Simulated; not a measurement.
# Cl₂ on a SiC(100) slab cut from the P6_3mc phase: a line through a two-coordinate scan, part 2 of 3

How does the energy of Cl₂ on a SiC(100) slab cut from the P6_3mc phase (16 atoms of substrate and one adsorbate in a 2 × 1 cell) vary with distance Cl17-Cl18, at height of the Cl2 axis above the plane of C15 = 1.44 Å?

DFT PBE, scalar-relativistic, plane waves, PAW.

### Step 7. The run at (2.689 Å, 1.44 Å)

Input file input.yaml:

```yaml
crystal:
  lattice:
    - [6.1840294415, 0.0, 0.0]
    - [0.0, 5.0738209075, 0.0]
    - [0.0, 0.0, 21.4686852809]
  atoms:
    - { symbol: Si, position: [0.0, 0.9954360492, 0.1863178834] }
    - { symbol: Si, position: [0.5, 0.9954360492, 0.1863178834] }
    - { symbol: C, position: [0.0, 0.6195639508, 0.1863178834] }
    - { symbol: C, position: [0.5, 0.6195639508, 0.1863178834] }
    - { symbol: Si, position: [0.25, 0.4954360492, 0.2278941492] }
    - { symbol: Si, position: [0.75, 0.4954360492, 0.2278941492] }
    - { symbol: C, position: [0.25, 0.1195639508, 0.2278941492] }
    - { symbol: C, position: [0.75, 0.1195639508, 0.2278941492] }
    - { symbol: Si, position: [0.25, 0.9936728878, 0.3150105301] }
    - { symbol: Si, position: [0.75, 0.9936728878, 0.3150105301] }
    - { symbol: C, position: [0.25, 0.6250368238, 0.3153399377] }
    - { symbol: C, position: [0.75, 0.6250368238, 0.3153399377] }
    - { symbol: Si, position: [0.0, 0.4650509809, 0.3404703165] }
    - { symbol: Si, position: [0.5, 0.4650509809, 0.3404703165] }
    - { symbol: C, position: [0.0, 0.1238203066, 0.3478874082] }
    - { symbol: C, position: [0.5, 0.1238203066, 0.3478874082] }
    - { symbol: Cl, position: [0.5, -0.1411673673, 0.4149618463] }
    - { symbol: Cl, position: [0.5, 0.3888079805, 0.4149618463] }
basis:
  ecutwfc: 420
kpoints:
  mp_grid: { grid: [5, 5, 1] }
hamiltonian:
  xc: pbe
  pseudopotentials: { kind: paw, paw: { folder: soft_1 } }
scf:
  occupations: { method: gaussian, width: 0.05 }
output:
  forces: true
  eigenvalues: true
  write_density: true
  write_potential: true
  elf: true
  volumetric_format: npy
efield:
  axis: 3
  dipole_correction: true
  ramp_width: 0.04
```

Command:

```console
dft run input.yaml --threads 1 --pin off --max-ram 3072MiB --backend cpu --events-out ev --progress --plain --runs-dir out
```

The log of the run:

```text
Warning: RAYON_NUM_THREADS=1 ignored (pool sized by the plan → 1); use --threads N
Engine: dft, x86_64-unknown-linux-gnu
Pseudopotentials: kind: paw
Pseudopotential: Si, paw, valence charge 4, recommended cutoff 420 eV (normal), <dir>
Pseudopotential: C, paw, valence charge 4, recommended cutoff 420 eV (normal), <dir>
Pseudopotential: Cl, paw, valence charge 7, recommended cutoff 420 eV (normal), <dir>
Functional definition: PBE
  parameter kappa = 0.804
  parameter beta = 0.06672455060314922
  exchange = pbe_x(kappa = kappa, mu = beta*pi^2/3)
  correlation = pbe_c(beta = beta)
Crystal: 18 atoms, lattice volume = 673.616 Å³
Basis set: ecut = 420 eV, 13239 PW (Γ), exchange–correlation on 90×72×288 points (8 copies of the dense FFT grid, shifted against one another)
Bands: 57, of which v1, the nominal top of the filled ones, is band 39 counted from 1 (38 counted from 0)
Symmetry: 2 space group operations
Space group: Pm (ITA 6), of the structure as read, at distance tolerance 8.8e-5 Å
k-points: 9 of 25 (time reversal used)
Non-local potential: Si, projectors of the file, l = 0: 2, l = 1: 2, l = 2: 1
Non-local potential: C, projectors of the file, l = 0: 2, l = 1: 2, l = 2: 1
Non-local potential: Cl, projectors of the file, l = 0: 2, l = 1: 2, l = 2: 1
PAW form: soft (Blöchl's): semilocal exchange-correlation on the pseudo side does not see the compensation charge
PAW one-centre angular grid: Si, 110 points (default); XC on 64 Gauss nodes
PAW one-centre angular grid: C, 110 points (default); XC on 64 Gauss nodes
PAW one-centre angular grid: Cl, 110 points (default); XC on 64 Gauss nodes
Initial density: superposition of atomic densities (neutral atoms: chi_scale 0, normalization atom)
Initial wavefunctions: pseudopotential atomic-orbital guess
Functional: x = pbe(κ = 0.804, μ = 0.2195149727645171), c = pbe(β = 0.06672455060314922)
SCF iter   1: F=—  HF=-9259.334197 eV  |F-HF|=—  |Δ(HF+E_count)|=         —  Δρ=7.99e-2  dr2=6.73e1  ethr=3.10e-3  p=-0.000 e·Å  D=-6.88e-8 V/Å  ΔV_dip=0.00 eV  dr2_dipole=1.58e-1  V_vac-E_F(+/−)=6.51/6.51 eV  ⟨swp⟩=8.9  Hψ=3384  notcnv=0  defer=47
efield: sawtooth ramp at fractional position 0.7806 (placed from the atoms, in the widest stretch of the axis that holds none; the zero of the levels goes with the place), width 0.0400; the density the first Hamiltonian is built on has a dipole p = -0.000 e·Å; the dipole correction subtracts the counter field D = -6.88e-8 V/Å, which shifts the + side's vacuum level by +0.00 eV against the − side's; the planar-averaged density in the ramp window peaks in size at 1.4e-7 e/Å³
preconditioner: auto → LDOS  [metal: Δε(μ)=0.028 eV  Ē_g=11.709 eV  σ=0.050 eV  W_gap=0.30  n_scr=80 (ndim 8)  ℏωp=12.5 eV  f_vac=0.610  D(μ)=4.54/eV (n_scr^D=12)  β→1.0]
SCF iter   2: F=—  HF=-9252.731952 eV  |F-HF|=—  |Δ(HF+E_count)|=    6.60e0  Δρ=7.14e-2  dr2=5.97e1  ethr=3.10e-3  p=0.483 e·Å  D=1.30e-1 V/Å  ΔV_dip=-2.78 eV  dr2_dipole=5.38e0  V_vac-E_F(+/−)=1.76/4.54 eV  ⟨swp⟩=8.9  Hψ=1763  notcnv=0  defer=103
SCF iter   3: F=—  HF=-9241.135965 eV  |F-HF|=—  |Δ(HF+E_count)|=    1.16e1  Δρ=1.02e-2  dr2=1.19e0  ethr=3.10e-3  p=0.080 e·Å  D=2.16e-2 V/Å  ΔV_dip=-0.46 eV  dr2_dipole=1.48e-2  V_vac-E_F(+/−)=4.71/5.17 eV  ⟨swp⟩=5.7  Hψ=1432  notcnv=0  defer=104
SCF iter   4: F=—  HF=-9240.905296 eV  |F-HF|=—  |Δ(HF+E_count)|=   2.31e-1  Δρ=3.50e-3  dr2=1.48e-1  ethr=1.53e-3  p=0.109 e·Å  D=2.94e-2 V/Å  ΔV_dip=-0.63 eV  dr2_dipole=1.36e-2  V_vac-E_F(+/−)=4.31/4.94 eV  ⟨swp⟩=3.9  Hψ=979  notcnv=0  defer=112
SCF iter   5: F=—  HF=-9240.900129 eV  |F-HF|=—  |Δ(HF+E_count)|=   5.17e-3  Δρ=1.58e-3  dr2=3.61e-2  ethr=1.89e-4  p=0.109 e·Å  D=2.92e-2 V/Å  ΔV_dip=-0.63 eV  dr2_dipole=6.48e-3  V_vac-E_F(+/−)=4.19/4.82 eV  ⟨swp⟩=3.6  Hψ=783  notcnv=0  defer=112
SCF iter   6: F=—  HF=-9240.898944 eV  |F-HF|=—  |Δ(HF+E_count)|=   1.18e-3  Δρ=9.18e-4  dr2=1.31e-2  ethr=4.63e-5  p=0.104 e·Å  D=2.80e-2 V/Å  ΔV_dip=-0.60 eV  dr2_dipole=1.93e-3  V_vac-E_F(+/−)=4.20/4.80 eV  ⟨swp⟩=2.1  Hψ=732  notcnv=0  defer=112
SCF iter   7: F=—  HF=-9240.897916 eV  |F-HF|=—  |Δ(HF+E_count)|=   1.03e-3  Δρ=4.28e-4  dr2=2.06e-3  ethr=1.68e-5  p=0.100 e·Å  D=2.68e-2 V/Å  ΔV_dip=-0.57 eV  dr2_dipole=1.44e-4  V_vac-E_F(+/−)=4.22/4.80 eV  ⟨swp⟩=2.0  Hψ=644  notcnv=0  defer=112
SCF iter   8: F=—  HF=-9240.897778 eV  |F-HF|=—  |Δ(HF+E_count)|=   1.38e-4  Δρ=2.23e-4  dr2=4.64e-4  ethr=2.64e-6  p=0.096 e·Å  D=2.59e-2 V/Å  ΔV_dip=-0.56 eV  dr2_dipole=1.05e-6  V_vac-E_F(+/−)=4.23/4.79 eV  ⟨swp⟩=2.4  Hψ=715  notcnv=0  defer=112
SCF iter   9: F=—  HF=-9240.897727 eV  |F-HF|=—  |Δ(HF+E_count)|=   5.13e-5  Δρ=1.14e-4  dr2=1.30e-4  ethr=5.95e-7  p=0.096 e·Å  D=2.58e-2 V/Å  ΔV_dip=-0.55 eV  dr2_dipole=2.89e-7  V_vac-E_F(+/−)=4.23/4.79 eV  ⟨swp⟩=2.9  Hψ=802  notcnv=0  defer=112
SCF iter  10: F=—  HF=-9240.897715 eV  |F-HF|=—  |Δ(HF+E_count)|=   1.15e-5  Δρ=6.41e-5  dr2=3.75e-5  ethr=1.67e-7  p=0.096 e·Å  D=2.58e-2 V/Å  ΔV_dip=-0.55 eV  dr2_dipole=1.98e-8  V_vac-E_F(+/−)=4.23/4.79 eV  ⟨swp⟩=2.7  Hψ=710  notcnv=0  defer=112
SCF iter  11: F=—  HF=-9240.897714 eV  |F-HF|=—  |Δ(HF+E_count)|=   1.20e-6  Δρ=3.89e-5  dr2=1.46e-5  ethr=4.81e-8  p=0.096 e·Å  D=2.58e-2 V/Å  ΔV_dip=-0.55 eV  dr2_dipole=1.93e-7  V_vac-E_F(+/−)=4.23/4.79 eV  ⟨swp⟩=2.8  Hψ=881  notcnv=0  defer=112
SCF iter  12: F=—  HF=-9240.897714 eV  |F-HF|=—  |Δ(HF+E_count)|=   8.96e-8  Δρ=1.98e-5  dr2=4.96e-6  ethr=1.87e-8  p=0.096 e·Å  D=2.58e-2 V/Å  ΔV_dip=-0.55 eV  dr2_dipole=1.55e-7  V_vac-E_F(+/−)=4.23/4.79 eV  ⟨swp⟩=2.7  Hψ=717  notcnv=0  defer=112
SCF iter  13: F=—  HF=-9240.897713 eV  |F-HF|=—  |Δ(HF+E_count)|=   4.53e-7  Δρ=9.84e-6  dr2=1.14e-6  ethr=6.36e-9  p=0.096 e·Å  D=2.58e-2 V/Å  ΔV_dip=-0.55 eV  dr2_dipole=1.83e-8  V_vac-E_F(+/−)=4.23/4.79 eV  ⟨swp⟩=2.3  Hψ=694  notcnv=0  defer=112
SCF iter  14: F=—  HF=-9240.897714 eV  |F-HF|=—  |Δ(HF+E_count)|=   1.09e-7  Δρ=4.26e-6  dr2=2.26e-7  ethr=1.47e-9  p=0.096 e·Å  D=2.58e-2 V/Å  ΔV_dip=-0.55 eV  dr2_dipole=2.34e-8  V_vac-E_F(+/−)=4.23/4.79 eV  ⟨swp⟩=2.2  Hψ=726  notcnv=0  defer=112
SCF iter  15: F=-9240.897714 eV  HF=-9240.897714 eV  |F-HF|=9.73e-8  |Δ(HF+E_count)|=   2.04e-7  Δρ=1.64e-6  dr2=2.35e-8  ethr=1.28e-10  p=0.096 e·Å  D=2.58e-2 V/Å  ΔV_dip=-0.55 eV  dr2_dipole=5.68e-10  V_vac-E_F(+/−)=4.23/4.79 eV  ⟨swp⟩=34.9  Hψ=6975  notcnv=0
SCF 1 converged in 15 iterations: F = -9240.897714 eV  dr2 = 2.35e-8
WARN: The input density's exchange-correlation potential varies sharply where the density is thin. Do not read a vacuum level from v_tot or v_xc, or from such a field of the output density. On a cell that repeats whose density bears no net charge and no dipole along the vacuum's axis use v_es (v_loc + v_h of the components); under efield.dipole_correction with no amplitude use v_es + v_field, which holds any external_charges[].barrier, or the levels of the report's work_function block, which leave it out; under a non-zero efield.amplitude the vacuum is tilted and has no level; on a cell that repeats and bears such a dipole with no correction it is tilted too, and efield.dipole_correction with no amplitude gives each side of its ramp a level where efield: is served; in a cell that repeats whose density bears a net charge (total_charge, or a fill off its count) it is curved and has none; of a slab under crystal.periodic whose density bears no net charge use v_es, which has a level on each side, short of where the two are joined; of another it falls or rises all the way out and has none; of a slab beside external_charges read slab_vacuum_level instead, which it has where they leave it neutral. The grid or the basis barely resolves most such structure, and the values can differ between equally converged runs; as a rule a tighter scf.convergence.dr2_threshold does not remove it. Where the density itself ripples (under the LDA too) a higher basis.ecutwfc lessens it. The files hold the spikes' plane waves up to the density's cutoff. Files: v_tot and the like, and their columns of v_z.tsv (output.write_potential); v_xc and the like, and their columns of v_comp_z.tsv (output.write_potential_components); where files of the output density stand in their place, no point of their own thin density is over the threshold below, and this is of outcome.potential() and, of a run that writes arrays (npy), the arrays of these names. Measured: with its Gaussian average of σ = 0.25 Å subtracted twice, the exchange-correlation potential is over 0.1 eV at 67 of the grid points where the equally averaged density (valence and model cores) is under 1e-3 e/Å³, and 0.141 eV at the most among them, at an averaged density of 1.2e-7 e/Å³. See output.write_potential in the manual, Limitations
SCF converged after 15 iterations
Free energy (F): -9240.897714 eV
Harris-Foulkes:  -9240.897714 eV  (|F-HF|=9.73e-8)
Internal energy: -9240.890727 eV  (E = F + TS)
E sigma→0 (E₀):  -9240.894220 eV
Entropy (-TS):   -0.006987 eV (-0.388 meV/atom)
Fermi energy:    -0.152562 eV
Dipole field:    D = 0.025857 V/Å  (p = 0.096257 e·Å, saw-weighted, corrected)
Work function:   Φ+ = 4.2316 eV   Φ− = 4.7867 eV
Levels:          The Fermi level and band energies are counted from a zero that moves with the ramp; work functions are not
--- Per-component energies (eV) ---
  E_band       = -568.923121
  E_kinetic    = 1372.299826
  E_local      = -33265.896125  (includes V_loc(G=0)·N_el)
  E_nonlocal   = 432.189346
  E_hartree    = 16034.909929
  E_xc         = -1057.429245
  E_vxc        = -1098.060397  (∫ρ·V_xc dr)
  E_paw        = -6210.458280  (= ΣΔE_a)
  E_vpaw       = -79.531090  (= ΣTr[D̂ρ^β])
  E_aug_tail   = 0.000648  (compensation charges beyond the density's cutoff)
  E_efield     = 0.001244  (sawtooth field / dipole correction)
  E_vefield    = 0.259723  (∫n·V_field dr)
  E_ewald      = 13453.491930
  E_smearing   = -0.006987  (= −TS)
  E_closure    = 0.000000  (closes the sum)
  Σ components = -9240.897714   (vs F -9240.897714, Δ=0.00e0)
--- Forces (eV/Å), atoms counted from 1 ---
  atom   1  Si     0.00000000    -2.19000587     1.87285377
  atom   2  Si     0.00000000    -2.26534105     2.16260858
  atom   3  C      0.00000000     1.21733157     1.26474222
  atom   4  C      0.00000000     1.28322753     1.45162945
  atom   5  Si    -0.32265001     0.95595338    -2.56740154
  atom   6  Si     0.32265001     0.95595338    -2.56740154
  atom   7  C      0.24112164     0.33728434    -0.51914262
  atom   8  C     -0.24112164     0.33728434    -0.51914262
  atom   9  Si    -1.10641300    -0.90305422    -1.65512602
  atom  10  Si     1.10641300    -0.90305422    -1.65512602
  atom  11  C     -0.39817704    -0.26100908    -1.15297160
  atom  12  C      0.39817704    -0.26100908    -1.15297160
  atom  13  Si     0.00000000     0.37321971    -0.26377696
  atom  14  Si     0.00000000     7.24860690   -16.69468616
  atom  15  C      0.00000000     0.01684737     0.37700418
  atom  16  C      0.00000000    -3.96094504    -3.62492446
  atom  17  Cl     0.00000000     0.97439285     2.50338983
  atom  18  Cl     0.00000000    -2.95565306    22.74035322
  max |Σ_I F_I| component: 8.99e-5 eV/Å
--- Band table (eV; the first three rows and the last of 9) ---
  k-point 0: bands = ["-20.9061", "-16.8903", "-15.8239", "-14.0088", "-13.6497", "-13.6427", "-12.5251", "-11.7372", "-11.2930", "-11.0528", "-9.7642", "-9.6159", "-8.9922", "-8.7078", "-7.8295", "-7.4088", "-7.2459", "-7.1429", "-6.8872", "-6.6509", "-6.3299", "-5.7842", "-4.7753", "-4.7733", "-4.7304", "-4.4597", "-4.1950", "-3.9516", "-3.3822", "-2.9237", "-2.8306", "-2.7887", "-2.5083", "-2.4662", "-1.9765", "-1.5213", "-0.8593", "-0.7692", "-0.2143", "0.0138", "0.4150", "1.0738", "1.6967", "2.4483", "2.9936", "3.4004", "3.4112", "3.6781", "3.8122", "4.3422", "4.3713", "4.6145", "4.9533", "5.0809", "5.4433", "5.4757", "5.6566"]
  k-point 1: bands = ["-20.8145", "-17.3108", "-15.6435", "-13.7931", "-13.5339", "-13.4893", "-12.7337", "-11.8505", "-11.5227", "-11.1125", "-9.9694", "-9.4474", "-9.2369", "-8.2714", "-8.0451", "-7.6023", "-7.3879", "-6.9519", "-6.8795", "-6.5153", "-5.7102", "-5.3017", "-5.0841", "-4.7853", "-4.4720", "-4.1261", "-3.8846", "-3.7210", "-3.4001", "-3.1739", "-2.8791", "-2.7461", "-2.7414", "-2.6492", "-2.0640", "-1.4386", "-1.1586", "-1.0541", "-0.9071", "0.1655", "0.4185", "1.2714", "1.5274", "2.6098", "3.1091", "3.2574", "3.3961", "3.8414", "3.9628", "4.3250", "4.5463", "4.6302", "4.6890", "5.0822", "5.1717", "5.5509", "5.9337"]
  k-point 2: bands = ["-20.6389", "-17.8870", "-15.1364", "-14.2463", "-13.2304", "-13.0925", "-12.5349", "-12.2592", "-12.2292", "-10.9654", "-9.8110", "-9.7199", "-9.0114", "-8.4626", "-8.1123", "-7.8402", "-7.4482", "-6.6351", "-6.4640", "-5.9588", "-5.5588", "-5.3559", "-4.6981", "-4.2857", "-4.1119", "-4.0784", "-3.9303", "-3.5877", "-3.3688", "-3.3677", "-2.9765", "-2.8265", "-2.7863", "-2.4523", "-2.2541", "-1.9969", "-1.4199", "-1.3574", "-0.7721", "-0.1639", "0.2244", "1.1929", "1.7571", "2.8694", "2.8754", "3.1526", "3.4908", "3.7872", "4.0933", "4.2753", "4.3926", "4.4895", "4.6936", "5.1377", "5.4015", "5.4594", "5.5123"]
  k-point 8: bands = ["-20.6347", "-17.8747", "-14.7383", "-14.1982", "-13.8415", "-13.3632", "-12.8753", "-12.4648", "-11.8628", "-11.4466", "-9.6720", "-8.7206", "-8.5113", "-7.7180", "-7.6166", "-7.2519", "-6.9727", "-6.5650", "-6.4561", "-6.1985", "-5.9009", "-5.5596", "-5.3037", "-4.9025", "-4.6478", "-4.5300", "-4.1774", "-4.0153", "-3.7567", "-3.5723", "-3.3339", "-3.1716", "-2.9563", "-2.6548", "-2.4242", "-1.9199", "-1.7340", "-0.9955", "-0.8241", "0.1003", "0.2399", "1.1559", "1.8080", "3.5224", "3.6983", "3.8674", "4.1519", "4.3891", "4.5956", "4.7763", "5.0114", "5.1390", "5.3278", "5.3938", "5.4708", "5.6990", "5.8000"]
```

Wall time 35 s (1 thread of Intel Xeon Platinum 8488C (Sapphire Rapids), shared host); peak memory 0.82 GiB.

From the log: work function 4.23 eV (top face), 4.79 eV (bottom face); dipole along +c 0.096 e·Å per cell.

Density in a lattice plane of the grid's cell (edges 5.07 and 21.47 Å, at 0.500 of the third edge), which holds Si and C and Cl.

Ten even steps from ' ' (0.00 e/Å³) to '@' (1.81 e/Å³):
```
            
            
            
            
            
            
            
            
            
            
::  ++--..++
**::@@@@--%%
++@@==....  
........    
            
  ..  ++%%--
..    ..::..
            
            
            
```
Columns run along the first of these edges and rows up along the second, over one cell in 6 and 20 even steps from the bottom left corner. Atoms in the plane (fractional): Si at (1.00, 0.19), C at (0.62, 0.19), Si at (0.47, 0.34), C at (0.12, 0.35), Cl at (0.86, 0.41), Cl at (0.39, 0.41).

ELF in the same plane.

Values, 12 rows by 6 columns:
```
0.00 0.00 0.00 0.00 0.00 0.00
0.00 0.00 0.00 0.00 0.00 0.00
0.00 0.00 0.00 0.00 0.00 0.00
0.00 0.00 0.00 0.00 0.00 0.00
0.00 0.00 0.00 0.00 0.00 0.00
0.21 0.01 0.11 0.10 0.03 0.24
0.80 0.33 0.50 0.74 0.53 0.29
0.80 0.42 0.78 0.34 0.29 0.06
0.16 0.08 0.06 0.21 0.22 0.15
0.52 0.63 0.18 0.86 0.57 0.88
0.33 0.10 0.02 0.18 0.22 0.28
0.00 0.00 0.00 0.00 0.00 0.00
```
Columns run along the first of these edges and rows up along the second, over one cell in 6 and 12 even steps from the bottom left corner. Atoms in the plane (fractional): Si at (1.00, 0.19), C at (0.62, 0.19), Si at (0.47, 0.34), C at (0.12, 0.35), Cl at (0.86, 0.41), Cl at (0.39, 0.41).

Both are smooth fields of the valence electrons: close to the nuclei they are not physical.

Maxima of ELF outside the ion cores: 0.94 on the C–Si line, 0.9 Å from C; 0.91 beside Cl, off the lines to its neighbours, 0.8 Å from Cl.

[end of part 2 of 3]
